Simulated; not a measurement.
# H₂ on a LiMg₃(100) slab cut from the Fm-3m phase: a line through an energy map, part 2 of 4

How does the energy of H₂ on a LiMg₃(100) slab cut from the Fm-3m phase (8 atoms of substrate and one adsorbate in a 1 × 1 cell) vary with height of the H2 axis above the plane of Li7, at distance H9-H10 = 0.919 Å?

DFT LDA, scalar-relativistic, plane waves, PAW. The steps go on from the part before.

**4. The run at (0.919 Å, 1.09 Å)**

The input, input.yaml:

```yaml
crystal:
  lattice:
    - [4.8660176781, 0.0, 0.0]
    - [0.0, 4.8660176781, 0.0]
    - [0.0, 0.0, 23.2191483141]
  atoms:
    - { symbol: Mg, position: [0.5, 0.0, 0.1722716073] }
    - { symbol: Mg, position: [0.0, 0.5, 0.1722716073] }
    - { symbol: Li, position: [0.0, 0.0, 0.2463654985] }
    - { symbol: Mg, position: [0.5, 0.5, 0.2463654985] }
    - { symbol: Mg, position: [0.0, 0.5, 0.3211712586] }
    - { symbol: Mg, position: [0.5, 0.0, 0.3211712586] }
    - { symbol: Li, position: [0.5, 0.5, 0.3970493745] }
    - { symbol: Mg, position: [0.0, 0.0, 0.3956393742] }
    - { symbol: H, position: [0.25, 0.6555695991, 0.4439933875] }
    - { symbol: H, position: [0.25, 0.8444304009, 0.4439933875] }
basis:
  ecutwfc: 420
kpoints:
  mp_grid: { grid: [6, 6, 1] }
hamiltonian:
  xc: lda
scf:
  occupations: { method: gaussian, width: 0.1 }
output:
  forces: true
  eigenvalues: true
  write_density: true
  write_potential: true
  elf: true
  volumetric_format: npy
efield:
  axis: 3
  dipole_correction: true
  ramp_width: 0.04
```

Run with:

```
dft run input.yaml --threads 1 --pin off --max-ram 3072MiB --backend cpu --events-out ev --progress --plain --runs-dir out
```

Standard output:

```text
[... 35 lines left out ...]
SCF 1 converged in 7 iterations: F = -11841.267650 eV  dr2 = 2.33e-8
WARN: The output density's exchange-correlation potential varies sharply where the density is thin. Do not read a vacuum level from v_tot or v_xc, or from such a field of the output density. On a cell that repeats whose density bears no net charge and no dipole along the vacuum's axis use v_es (v_loc + v_h of the components); under efield.dipole_correction with no amplitude use v_es + v_field, which holds any external_charges[].barrier, or the levels of the report's work_function block, which leave it out; under a non-zero efield.amplitude the vacuum is tilted and has no level; on a cell that repeats and bears such a dipole with no correction it is tilted too, and efield.dipole_correction with no amplitude gives each side of its ramp a level where efield: is served; in a cell that repeats whose density bears a net charge (total_charge, or a fill off its count) it is curved and has none; of a slab under crystal.periodic whose density bears no net charge use v_es, which has a level on each side, short of where the two are joined; of another it falls or rises all the way out and has none; of a slab beside external_charges read slab_vacuum_level instead, which it has where they leave it neutral. The grid or the basis barely resolves most such structure, and the values can differ between equally converged runs; as a rule a tighter scf.convergence.dr2_threshold does not remove it. Where the density itself ripples (under the LDA too) a higher basis.ecutwfc lessens it. The files hold the spikes' plane waves up to the density's cutoff. Files: v_tot_of_output_density and the like, and their columns of v_z.tsv (output.write_potential); v_xc_of_output_density and the like, and their columns of v_comp_z.tsv (output.write_potential_components). Measured: with its Gaussian average of σ = 0.25 Å subtracted twice, the exchange-correlation potential is over 0.1 eV at 30 of the grid points where the equally averaged density (valence and model cores) is under 1e-3 e/Å³, and 0.169 eV at the most among them, at an averaged density of 7.1e-6 e/Å³. The input density's (outcome.potential() and, of a run that writes arrays, v_tot and v_xc) is over 0.1 eV, so measured, at 31 points of its own thin density, 0.169 eV at the most. See output.write_potential in the manual, Limitations
SCF converged after 7 iterations
Free energy (F): -11841.267650 eV
Harris-Foulkes:  -11841.267650 eV  (|F-HF|=2.25e-8)
Internal energy: -11841.245513 eV  (E = F + TS)
E sigma→0 (E₀):  -11841.256582 eV
Entropy (-TS):   -0.022137 eV (-2.214 meV/atom)
Fermi energy:    -0.778226 eV
Dipole field:    D = 0.007728 V/Å  (p = 0.023480 e·Å, saw-weighted, corrected)
Work function:   Φ+ = 3.3777 eV   Φ− = 3.5571 eV
Levels:          The Fermi level and band energies are counted from a zero that moves with the ramp; work functions are not
--- Per-component energies (eV) ---
  E_band       = -2732.353917
  E_kinetic    = 517.546778
  E_local      = -43515.873998  (includes V_loc(G=0)·N_el)
  E_nonlocal   = 517.614660
  E_hartree    = 20105.729102
  E_xc         = -203.588996
  E_vxc        = -264.804009  (∫ρ·V_xc dr)
  E_paw        = -1666.702189  (= ΣΔE_a)
  E_vpaw       = -198.637671  (= ΣTr[D̂ρ^β])
  E_aug_tail   = -0.002208  (compensation charges beyond the density's cutoff)
  E_efield     = 0.000091  (sawtooth field / dipole correction)
  E_vefield    = 0.331397  (∫n·V_field dr)
  E_ewald      = 12403.128371
  E_core_change = 0.902876  (= ΣΔE_core)
  E_smearing   = -0.022137  (= −TS)
  E_closure    = -0.000000  (closes the sum)
  Σ components = -11841.267650   (vs F -11841.267650, Δ=0.00e0)
--- Forces (eV/Å), atoms counted from 1 ---
  atom   1  Mg     0.04156889     0.00509728     0.03722222
  atom   2  Mg    -0.03485978    -0.01498617     0.01151322
  atom   3  Li     0.01605170     0.00200236    -0.09206158
  atom   4  Mg     0.02227953    -0.01747225    -0.04771787
  atom   5  Mg    -0.03845089    -0.00217754    -0.04672260
  atom   6  Mg     0.04992807     0.00541039    -0.07555133
  atom   7  Li     0.21054060    -0.13574684    -0.18516475
  atom   8  Mg    -0.61438213     0.53166816    -0.53805878
  atom   9  H     -0.57587855     1.15793179     0.31541715
  atom  10  H      0.92318134    -1.53169027     0.62118186
  max |Σ_I F_I| component: 5.75e-5 eV/Å
--- Band table (eV; the first three rows and the last of 20) ---
  k-point 0: bands = ["-76.4733", "-76.4609", "-76.4204", "-75.9993", "-75.9820", "-75.8972", "-46.8243", "-46.2107", "-43.9271", "-43.9148", "-43.8880", "-43.8835", "-43.8794", "-43.8743", "-43.8698", "-43.8502", "-43.8161", "-43.4303", "-43.4265", "-43.4235", "-43.4166", "-43.4062", "-43.4028", "-43.3287", "-43.3211", "-43.3195", "-9.2287", "-6.7082", "-5.1044", "-2.6057", "-1.3711", "-1.3652", "-0.6808", "-0.5731", "0.0825", "0.0903", "0.4049", "0.4947", "1.0945", "1.4242", "1.6820", "2.2839", "2.3406", "2.6143"]
  k-point 1: bands = ["-76.4733", "-76.4609", "-76.4204", "-75.9993", "-75.9820", "-75.8972", "-46.8243", "-46.2107", "-43.9271", "-43.9148", "-43.8878", "-43.8833", "-43.8794", "-43.8745", "-43.8700", "-43.8502", "-43.8161", "-43.4304", "-43.4263", "-43.4233", "-43.4167", "-43.4063", "-43.4029", "-43.3285", "-43.3211", "-43.3196", "-9.1974", "-6.5525", "-4.9565", "-2.8549", "-2.3115", "-1.3400", "-1.1992", "-0.4071", "-0.0240", "0.1923", "0.5948", "1.1286", "1.3273", "1.7037", "1.8141", "2.4491", "2.5808", "2.6997"]
  k-point 2: bands = ["-76.4733", "-76.4609", "-76.4204", "-75.9993", "-75.9820", "-75.8972", "-46.8243", "-46.2107", "-43.9271", "-43.9148", "-43.8874", "-43.8829", "-43.8794", "-43.8749", "-43.8703", "-43.8502", "-43.8161", "-43.4306", "-43.4259", "-43.4229", "-43.4169", "-43.4066", "-43.4032", "-43.3282", "-43.3212", "-43.3198", "-9.1326", "-6.0937", "-4.5955", "-4.0083", "-2.7474", "-1.9723", "-0.9464", "-0.7052", "0.1724", "0.4040", "0.7020", "1.0966", "1.2917", "1.6347", "2.0269", "2.3094", "2.5388", "3.0783"]
  k-point 19: bands = ["-76.4733", "-76.4609", "-76.4204", "-75.9993", "-75.9820", "-75.8973", "-46.8242", "-46.2107", "-43.9272", "-43.9149", "-43.8883", "-43.8838", "-43.8795", "-43.8740", "-43.8695", "-43.8502", "-43.8161", "-43.4306", "-43.4268", "-43.4238", "-43.4168", "-43.4055", "-43.4029", "-43.3273", "-43.3217", "-43.3200", "-9.0239", "-4.0969", "-4.0312", "-3.9300", "-3.4738", "-2.6366", "-2.2489", "-2.0223", "-1.8179", "-0.8637", "-0.3994", "-0.1177", "1.0384", "1.4404", "1.9617", "2.1821", "3.3084", "3.6203"]
```

Wall time 56 s (1 thread of Arm Neoverse V1, shared host); peak memory 0.67 GiB.

From the log: work function 3.38 eV (top face), 3.56 eV (bottom face); dipole along +c 0.023 e·Å per cell.

Plane-averaged electrostatic potential energy of an electron across the slab, counted from the Fermi level:

z (Å), V (eV) and a bar:
```
     0.00       3.55 ##############################
     0.29       3.55 ##############################
     0.58       3.54 ##############################
     0.87       3.53 ##############################
     1.45       3.45 ##############################
     1.74       3.36 #############################
     2.03       3.19 #############################
     2.32       2.88 ############################
     2.61       2.35 ###########################
     2.90       1.45 #########################
     3.19      -0.04 #####################
     3.77      -6.81 ###
     4.06      -8.07 
     4.35      -5.49 #######
     4.64      -2.22 ###############
     4.93      -1.14 ##################
     5.22      -2.29 ###############
     5.51      -4.50 #########
     6.10      -3.22 #############
     6.39      -1.31 #################
     6.68      -1.40 #################
     6.97      -3.73 ###########
     7.26      -7.18 ##
     7.55      -7.94 
     7.84      -5.08 ########
     8.42      -1.09 ##################
     8.71      -2.41 ###############
     9.00      -4.71 #########
     9.29      -5.17 #######
     9.58      -3.10 #############
     9.87      -0.79 ###################
    10.16      -0.65 ###################
    10.74       1.96 ##########################
    11.03       2.71 ############################
    11.32       3.06 #############################
    11.61       3.23 #############################
    11.90       3.30 #############################
    12.19       3.34 #############################
    12.48       3.36 #############################
    13.06       3.37 ##############################
    13.35       3.38 ##############################
    13.64       3.38 ##############################
    13.93       3.38 ##############################
    14.22       3.38 ##############################
    14.51       3.38 ##############################
    14.80       3.38 ##############################
    15.38       3.38 ##############################
    15.67       3.38 ##############################
    15.96       3.38 ##############################
    16.25       3.38 ##############################
```

Density in a lattice plane of the grid's cell (edges 4.87 and 23.22 Å, at 0.000 of the third edge), which holds Mg and Li.

Ten even steps from '0' (0.00 e/Å³) to '9' (27.88 e/Å³):
```
000000
000000
000000
000000
000000
000000
000000
000000
000000
000000
000000
900000
000000
000100
300000
000000
000100
000000
000000
000000
```
Columns run along the first of these edges and rows up along the second, over one cell in 6 and 20 even steps from the bottom left corner. Atoms in the plane (fractional): Mg at (0.50, 0.17), Li at (0.00, 0.25), Mg at (0.50, 0.32), Mg at (0.00, 0.40).

ELF in the same plane.

Ten even steps from '0' (0.00) to '9' (0.99):
```
000000
000000
000000
000000
000000
000000
000000
000000
000000
010001
165034
213471
151215
240404
904550
141214
460406
223443
000000
000000
```
Columns run along the first of these edges and rows up along the second, over one cell in 6 and 20 even steps from the bottom left corner. Atoms in the plane (fractional): Mg at (0.50, 0.17), Li at (0.00, 0.25), Mg at (0.50, 0.32), Mg at (0.00, 0.40).

Both are smooth fields of the valence electrons: close to the nuclei they are not physical.

Outside the cores ELF peaks at 1.00 at H; 0.81 between the atoms, 1.7 Å from Mg.

(Part 2 of 4 ends here.)
